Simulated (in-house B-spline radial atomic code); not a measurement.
**Lr²⁰⁺: excited configurations**

Wanted: excitation energies of Lr²⁰⁺ as differences of total energies (ΔSCF).

Program: in-house B-spline radial atomic code version 1. Level of theory: Dirac-Hartree-Fock, average of configuration, Fermi nucleus, basis-set limit. These are calculated values, not measurements, unless marked.

## 1. The system

- element: lawrencium (Z = 103)
- charge: +20
- electrons: 83
- configuration: [Xe] 4f14 5d10 5f3 6s2
- Hamiltonian: Dirac-Coulomb
- nucleus: Fermi, rms radius 5.947 fm

Outer shells as boxes (Hund's rule):

[Xe] 4f14 5d10 5f3 6s2
```
[Xe] core
4f [↑↓][↑↓][↑↓][↑↓][↑↓][↑↓][↑↓]
5d [↑↓][↑↓][↑↓][↑↓][↑↓]
5f [↑ ][↑ ][↑ ][  ][  ][  ][  ]
6s [↑↓]
```

The boxes draw the filling by Hund's rule, which heavy ions in jj coupling don't follow; these runs average over all states of the configuration.

Settings of the run:

```ini
Z = 103
electrons = 83.0
configuration = [Xe] 4f14 5d10 5f3 6s2
hamiltonian = dirac
method = hf
spin_polarised = False
nucleus = fermi
rms_radius = 5.946506266393366
mass_number = 266
atomic_mass = 266.119874
speed_of_light = 137.035999084
```

This reference run was done before. Its total energy is -37574.440953 hartree, and its levels are (the highest eight at most):

```tsv
orbital	occupation	energy (eV)	<r> (bohr)
5s1/2	2	-982.67	0.5304
5p1/2	2	-888.73	0.5433
5p3/2	4	-761.81	0.6126
5d3/2	4	-618.65	0.6466
5d5/2	6	-598.44	0.6677
6s1/2	2	-452.48	0.9808
5f5/2	1.28571	-437.13	0.7427
5f7/2	1.71429	-433.04	0.7526
```

## 2. Configuration [Xe] 4f14 5d9 5f3 6s2 9d1

Settings: those of step 1 with these lines changed.

```diff
@@ -2,3 +2,3 @@
 electrons = 83.0
-configuration = [Xe] 4f14 5d10 5f3 6s2
+configuration = [Xe] 4f14 5d9 5f3 6s2 9d1
 hamiltonian = dirac
```

Main fields of the result record, rounded:

```text
{
  "status": "converged",
  "iterations": 9,
  "energy [hartree]": {"total": -37556.2341086, "kinetic": 49436.439064, "nuclear": -98669.6408549, "coulomb": 12229.6645251, "exact_exchange": -552.696842905},
  "breit [hartree]": {"gaunt": 63.93652, "retardation": -6.622985, "frequency_dependence": -1.734928},
  "qed [hartree]": {"self_energy": 56.59574, "uehling": -17.09782, "wichmann_kroll": 1.019448},
  "recoil [hartree]": 0.0411599,
  "total_with_corrections [hartree]": -37460.0969764,
  "orbitals [hartree, bohr; first row names the columns]": [
    ["name", "occ", "eps", "<r>"],
    ["1s1/2", 2.0, -5684.5491, 0.011431],
    ["2s1/2", 2.0, -1133.1194, 0.047029],
    ["2p1/2", 2.0, -1097.1243, 0.037391],
    ["2p3/2", 4.0, -845.92538, 0.049205],
    ["3s1/2", 2.0, -313.07604, 0.12324],
    ["3p1/2", 2.0, -296.48622, 0.11498],
    ["3p3/2", 4.0, -236.39886, 0.13597],
    ["3d3/2", 4.0, -210.96585, 0.11662],
    ["3d5/2", 6.0, -199.7815, 0.12259],
    ["4s1/2", 2.0, -99.739068, 0.26499],
    ["4p1/2", 2.0, -91.92, 0.26169],
    ["4p3/2", 4.0, -75.135758, 0.2999],
    ["4d3/2", 4.0, -62.947291, 0.29303],
    ["4d5/2", 6.0, -60.001196, 0.30392],
    ["5s1/2", 2.0, -37.052457, 0.52872],
    ["5p1/2", 2.0, -33.573865, 0.5412],
    ["5p3/2", 4.0, -28.859906, 0.60964],
    ["4f5/2", 6.0, -43.963775, 0.28491],
    ["4f7/2", 8.0, -43.139344, 0.29001],
    ["5d3/2", 3.6, -23.620979, 0.64175],
    ["5d5/2", 5.4, -22.867391, 0.66222],
    ["5f5/2", 1.2857, -16.87025, 0.73227],
    ["5f7/2", 1.7143, -16.713457, 0.74179],
    ["6s1/2", 2.0, -17.288634, 0.96937],
    ["9d3/2", 0.4, -4.0487977, 3.7779],
    ["9d5/2", 0.6, -4.0026535, 3.8226]
  ],
  "sum_r [bohr^k]": {"-1": 958.3466, "1": 30.31023, "2": 30.78533},
  "energy_minus_base [hartree]": 18.2068444,
  "energy_minus_base_with_corrections [hartree]": 18.1959413
}
```

Wall time 2.9 s (1 thread, shared host).

energy_minus_base is the energy less that of the reference run.

Radial density 4πr²n(r) and radial functions P(r) = rR(r):

```tsv
r (bohr)	4πr²n	5d5/2	5f7/2	9d5/2
0.00164	73.96	0.0001	0.0000	0.0000
0.00263	113.0	0.0005	0.0000	0.0001
0.00423	153.0	0.0017	0.0000	0.0004
0.00680	172.4	0.0063	0.0001	0.0016
0.0109	158.5	0.0215	0.0005	0.0054
0.0175	150.3	0.0683	0.0025	0.0170
0.0282	193.1	0.1907	0.0127	0.0475
0.0453	191.2	0.4220	0.0555	0.1045
0.0727	175.4	0.6200	0.1959	0.1507
0.117	192.7	0.2840	0.5041	0.0594
0.188	135.4	-0.6598	0.7694	-0.1698
0.302	128.1	-0.5480	0.3138	-0.0766
0.484	54.04	1.0688	-0.8844	0.2745
0.778	29.24	1.2600	-1.2760	-0.1834
1.25	3.107	0.2776	-0.4765	-0.0082
2.01	0.02140	0.0080	-0.0327	0.0677
3.23	0.001414	0.0000	-0.0002	0.0037
5.18	0.2003	0.0000	0.0000	0.4560
8.33	1.970e-05	0.0000	0.0000	0.0047
13.4	3.856e-09	0.0000	0.0000	-0.0001
```

On the record's full grid the radial density has clear maxima near r = 0.0068, 0.036, 0.092, 0.24, 2.5, 4.1 bohr.

X-ray form factor of the spherical density:

```tsv
sinθ/λ (1/Å)	f (electrons)
0	83.000
0.1	81.178
0.2	77.935
0.3	73.459
0.4	68.051
0.6	56.996
0.8	47.719
1	40.689
1.4	31.035
1.8	24.164
2.5	16.614
4	10.745
6	6.232
```

## 3. Run with [Xe] 4f13 5d10 5f3 6s2 7f1

Settings: those of step 2 with these lines changed.

```diff
@@ -2,3 +2,3 @@
 electrons = 83.0
-configuration = [Xe] 4f14 5d9 5f3 6s2 9d1
+configuration = [Xe] 4f13 5d10 5f3 6s2 7f1
 hamiltonian = dirac
```

Results of the run:

```text
{
  "status": "converged",
  "iterations": 9,
  "energy [hartree]": {"total": -37538.7932589, "kinetic": 49423.4242517, "nuclear": -98593.2669162, "coulomb": 12181.2370058, "exact_exchange": -550.187600094},
  "breit [hartree]": {"gaunt": 63.94977, "retardation": -6.627067, "frequency_dependence": -1.736133},
  "qed [hartree]": {"self_energy": 56.60479, "uehling": -17.0995, "wichmann_kroll": 1.019548},
  "recoil [hartree]": 0.04117922,
  "total_with_corrections [hartree]": -37442.640675,
  "orbitals [hartree, bohr; first row names the columns]": [
    ["name", "occ", "eps", "<r>"],
    ["1s1/2", 2.0, -5685.3148, 0.011431],
    ["2s1/2", 2.0, -1133.9748, 0.047032],
    ["2p1/2", 2.0, -1097.9558, 0.037393],
    ["2p3/2", 4.0, -846.78937, 0.049209],
    ["3s1/2", 2.0, -314.05051, 0.12323],
    ["3p1/2", 2.0, -297.45133, 0.11497],
    ["3p3/2", 4.0, -237.35885, 0.13594],
    ["3d3/2", 4.0, -211.91776, 0.11659],
    ["3d5/2", 6.0, -200.73626, 0.12255],
    ["4s1/2", 2.0, -100.4373, 0.26442],
    ["4p1/2", 2.0, -92.616558, 0.26105],
    ["4p3/2", 4.0, -75.721917, 0.29896],
    ["4d3/2", 4.0, -63.533949, 0.29151],
    ["4d5/2", 6.0, -60.560617, 0.30223],
    ["5s1/2", 2.0, -37.225634, 0.52607],
    ["5p1/2", 2.0, -33.749683, 0.53816],
    ["5p3/2", 4.0, -28.964949, 0.60596],
    ["4f5/2", 5.5714, -44.65044, 0.28287],
    ["4f7/2", 7.4286, -43.815198, 0.28786],
    ["5d3/2", 4.0, -23.653066, 0.6373],
    ["5d5/2", 6.0, -22.882675, 0.65775],
    ["5f5/2", 1.2857, -16.873298, 0.72385],
    ["5f7/2", 1.7143, -16.711809, 0.73343],
    ["6s1/2", 2.0, -17.193931, 0.96581],
    ["7f5/2", 0.42857, -6.3916251, 2.2128],
    ["7f7/2", 0.57143, -6.3580094, 2.2256]
  ],
  "sum_r [bohr^k]": {"-1": 957.6052, "1": 28.93871, "2": 20.36897},
  "energy_minus_base [hartree]": 35.6476942,
  "energy_minus_base_with_corrections [hartree]": 35.6522428
}
```

Run time: 3.7 s. Hardware: 1 thread, shared host.

## 4. [Xe] 4f14 5d9 5f3 6s2 9g1

Settings: those of step 3 with these lines changed.

```diff
@@ -2,3 +2,3 @@
 electrons = 83.0
-configuration = [Xe] 4f13 5d10 5f3 6s2 7f1
+configuration = [Xe] 4f14 5d9 5f3 6s2 9g1
 hamiltonian = dirac
```

Results of the run:

```text
{
  "status": "converged",
  "iterations": 9,
  "energy [hartree]": {"total": -37555.2230165, "kinetic": 49435.3678289, "nuclear": -98663.7328398, "coulomb": 12225.8269815, "exact_exchange": -552.684987048},
  "breit [hartree]": {"gaunt": 63.93466, "retardation": -6.622684, "frequency_dependence": -1.734923},
  "qed [hartree]": {"self_energy": 56.59574, "uehling": -17.09784, "wichmann_kroll": 1.019449},
  "recoil [hartree]": 0.04115813,
  "total_with_corrections [hartree]": -37459.0874584,
  "orbitals [hartree, bohr; first row names the columns]": [
    ["name", "occ", "eps", "<r>"],
    ["1s1/2", 2.0, -5684.6067, 0.011431],
    ["2s1/2", 2.0, -1133.1754, 0.047029],
    ["2p1/2", 2.0, -1097.1809, 0.037391],
    ["2p3/2", 4.0, -845.98118, 0.049205],
    ["3s1/2", 2.0, -313.12629, 0.12323],
    ["3p1/2", 2.0, -296.53702, 0.11498],
    ["3p3/2", 4.0, -236.44829, 0.13597],
    ["3d3/2", 4.0, -211.01649, 0.11662],
    ["3d5/2", 6.0, -199.83173, 0.12259],
    ["4s1/2", 2.0, -99.782862, 0.26498],
    ["4p1/2", 2.0, -91.963922, 0.26168],
    ["4p3/2", 4.0, -75.179027, 0.2999],
    ["4d3/2", 4.0, -62.990721, 0.29303],
    ["4d5/2", 6.0, -60.044443, 0.30391],
    ["5s1/2", 2.0, -37.094942, 0.52874],
    ["5p1/2", 2.0, -33.616459, 0.54122],
    ["5p3/2", 4.0, -28.903256, 0.60967],
    ["4f5/2", 6.0, -44.008033, 0.2849],
    ["4f7/2", 8.0, -43.183495, 0.29],
    ["5d3/2", 3.6, -23.664506, 0.6418],
    ["5d5/2", 5.4, -22.911031, 0.66227],
    ["5f5/2", 1.2857, -16.914701, 0.73232],
    ["5f7/2", 1.7143, -16.757943, 0.74184],
    ["6s1/2", 2.0, -17.332879, 0.96945],
    ["9g7/2", 0.44444, -3.0114024, 4.7333],
    ["9g9/2", 0.55556, -3.0089721, 4.7376]
  ],
  "sum_r [bohr^k]": {"-1": 958.2893, "1": 31.24189, "2": 40.06774},
  "energy_minus_base [hartree]": 19.2179365,
  "energy_minus_base_with_corrections [hartree]": 19.2054594
}
```

Wall time 4.5 s (1 thread, shared host).

## 5. Configuration [Xe] 4f14 5d10 5f2 6s2 10g1

Settings: those of step 4 with these lines changed.

```diff
@@ -2,3 +2,3 @@
 electrons = 83.0
-configuration = [Xe] 4f14 5d9 5f3 6s2 9g1
+configuration = [Xe] 4f14 5d10 5f2 6s2 10g1
 hamiltonian = dirac
```

Results of the run:

```text
{
  "status": "converged",
  "iterations": 9,
  "energy [hartree]": {"total": -37560.9171144, "kinetic": 49441.6667133, "nuclear": -98679.8954753, "coulomb": 12231.5672048, "exact_exchange": -554.255557165},
  "breit [hartree]": {"gaunt": 63.95506, "retardation": -6.625763, "frequency_dependence": -1.735033},
  "qed [hartree]": {"self_energy": 56.59548, "uehling": -17.09745, "wichmann_kroll": 1.019427},
  "recoil [hartree]": 0.04116237,
  "total_with_corrections [hartree]": -37464.7642364,
  "orbitals [hartree, bohr; first row names the columns]": [
    ["name", "occ", "eps", "<r>"],
    ["1s1/2", 2.0, -5684.4452, 0.011431],
    ["2s1/2", 2.0, -1133.0384, 0.04703],
    ["2p1/2", 2.0, -1097.0359, 0.037392],
    ["2p3/2", 4.0, -845.84825, 0.049207],
    ["3s1/2", 2.0, -313.05664, 0.12324],
    ["3p1/2", 2.0, -296.4619, 0.11498],
    ["3p3/2", 4.0, -236.38156, 0.13598],
    ["3d3/2", 4.0, -210.94119, 0.11662],
    ["3d5/2", 6.0, -199.75977, 0.12259],
    ["4s1/2", 2.0, -99.733872, 0.26498],
    ["4p1/2", 2.0, -91.916041, 0.26168],
    ["4p3/2", 4.0, -75.130422, 0.29992],
    ["4d3/2", 4.0, -62.947515, 0.29271],
    ["4d5/2", 6.0, -60.001659, 0.30355],
    ["5s1/2", 2.0, -37.097752, 0.5292],
    ["5p1/2", 2.0, -33.633842, 0.54175],
    ["5p3/2", 4.0, -28.932523, 0.61018],
    ["4f5/2", 6.0, -43.954973, 0.28499],
    ["4f7/2", 8.0, -43.13056, 0.29009],
    ["5d3/2", 4.0, -23.63723, 0.64283],
    ["5d5/2", 6.0, -22.884268, 0.66345],
    ["5f5/2", 0.85714, -16.94383, 0.73331],
    ["5f7/2", 1.1429, -16.788408, 0.74289],
    ["6s1/2", 2.0, -17.360282, 0.97026],
    ["10g7/2", 0.44444, -2.4135163, 6.0317],
    ["10g9/2", 0.55556, -2.4117556, 6.0365]
  ],
  "sum_r [bohr^k]": {"-1": 958.4462, "1": 32.47386, "2": 55.67579},
  "energy_minus_base [hartree]": 13.5238386,
  "energy_minus_base_with_corrections [hartree]": 13.5286814
}
```

It took 9.4 s on 1 thread, shared host.

## 6. Configuration [Xe] 4f14 5d10 5f2 6s2 9g1

Settings: those of step 5 with these lines changed.

```diff
@@ -2,3 +2,3 @@
 electrons = 83.0
-configuration = [Xe] 4f14 5d10 5f2 6s2 10g1
+configuration = [Xe] 4f14 5d10 5f2 6s2 9g1
 hamiltonian = dirac
```

Results of the run:

```text
{
  "status": "converged",
  "iterations": 9,
  "energy [hartree]": {"total": -37561.511457, "kinetic": 49442.2381947, "nuclear": -98685.7976108, "coulomb": 12236.3108776, "exact_exchange": -554.262918573},
  "breit [hartree]": {"gaunt": 63.9549, "retardation": -6.625746, "frequency_dependence": -1.735029},
  "qed [hartree]": {"self_energy": 56.59542, "uehling": -17.09744, "wichmann_kroll": 1.019426},
  "recoil [hartree]": 0.04116317,
  "total_with_corrections [hartree]": -37465.3587658,
  "orbitals [hartree, bohr; first row names the columns]": [
    ["name", "occ", "eps", "<r>"],
    ["1s1/2", 2.0, -5684.3877, 0.011431],
    ["2s1/2", 2.0, -1132.9807, 0.04703],
    ["2p1/2", 2.0, -1096.9782, 0.037392],
    ["2p3/2", 4.0, -845.79047, 0.049207],
    ["3s1/2", 2.0, -312.99826, 0.12324],
    ["3p1/2", 2.0, -296.40358, 0.11498],
    ["3p3/2", 4.0, -236.32309, 0.13598],
    ["3d3/2", 4.0, -210.88287, 0.11662],
    ["3d5/2", 6.0, -199.7014, 0.12259],
    ["4s1/2", 2.0, -99.674861, 0.26499],
    ["4p1/2", 2.0, -91.857071, 0.26168],
    ["4p3/2", 4.0, -75.071519, 0.29992],
    ["4d3/2", 4.0, -62.888676, 0.29271],
    ["4d5/2", 6.0, -59.942846, 0.30356],
    ["5s1/2", 2.0, -37.040472, 0.52922],
    ["5p1/2", 2.0, -33.576742, 0.54178],
    ["5p3/2", 4.0, -28.876183, 0.61022],
    ["4f5/2", 6.0, -43.89625, 0.28499],
    ["4f7/2", 8.0, -43.071843, 0.2901],
    ["5d3/2", 4.0, -23.58132, 0.6429],
    ["5d5/2", 6.0, -22.828567, 0.66353],
    ["5f5/2", 0.85714, -16.888865, 0.73347],
    ["5f7/2", 1.1429, -16.733539, 0.74305],
    ["6s1/2", 2.0, -17.307812, 0.97045],
    ["9g7/2", 0.44444, -3.0083086, 4.738],
    ["9g9/2", 0.55556, -3.0058655, 4.7424]
  ],
  "sum_r [bohr^k]": {"-1": 958.5035, "1": 31.18174, "2": 40.01233},
  "energy_minus_base [hartree]": 12.929496,
  "energy_minus_base_with_corrections [hartree]": 12.934152
}
```

Run time: 3.7 s. Hardware: 1 thread, shared host.

## 7. All configurations in order

| net move | configuration | energy above the reference (eV) | with Breit, QED, recoil (eV) | largest <r> (bohr) |
| --- | --- | --- | --- | --- |
| 5f → 9g | [Xe] 4f14 5d10 5f2 6s2 9g1 | 351.83 | 351.96 | 4.74 |
| 5f → 10g | [Xe] 4f14 5d10 5f2 6s2 10g1 | 368.00 | 368.13 | 6.04 |
| 5d → 9d | [Xe] 4f14 5d9 5f3 6s2 9d1 | 495.43 | 495.14 | 3.82 |
| 5d → 9g | [Xe] 4f14 5d9 5f3 6s2 9g1 | 522.95 | 522.61 | 4.74 |
| 4f → 7f | [Xe] 4f13 5d10 5f3 6s2 7f1 | 970.02 | 970.15 | 2.23 |

Quantum defects of the promoted electron, δ = n − ζ/√(−2ε) with ζ = 21 and ε its orbital energy in hartree:

| promotion | δ |
| --- | --- |
| 5f → 9g | 0.437 |
| 5f → 10g | 0.440 |
| 5d → 9d | 1.595 |
| 5d → 9g | 0.441 |
| 4f → 7f | 1.118 |

**Reading.** The energies run from 351.83 eV (5f → 9g) to 970.02 eV (4f → 7f). Koopmans' estimate of the ionisation threshold is 433.04 eV; 3 configurations exceed it by over 2 % and could autoionise. Two partly filled shells share a symmetry and can mix in the average, which may lower the energy, for: 5d → 9d; 4f → 7f. These are averages over configurations, without correlation, not spectroscopic levels.
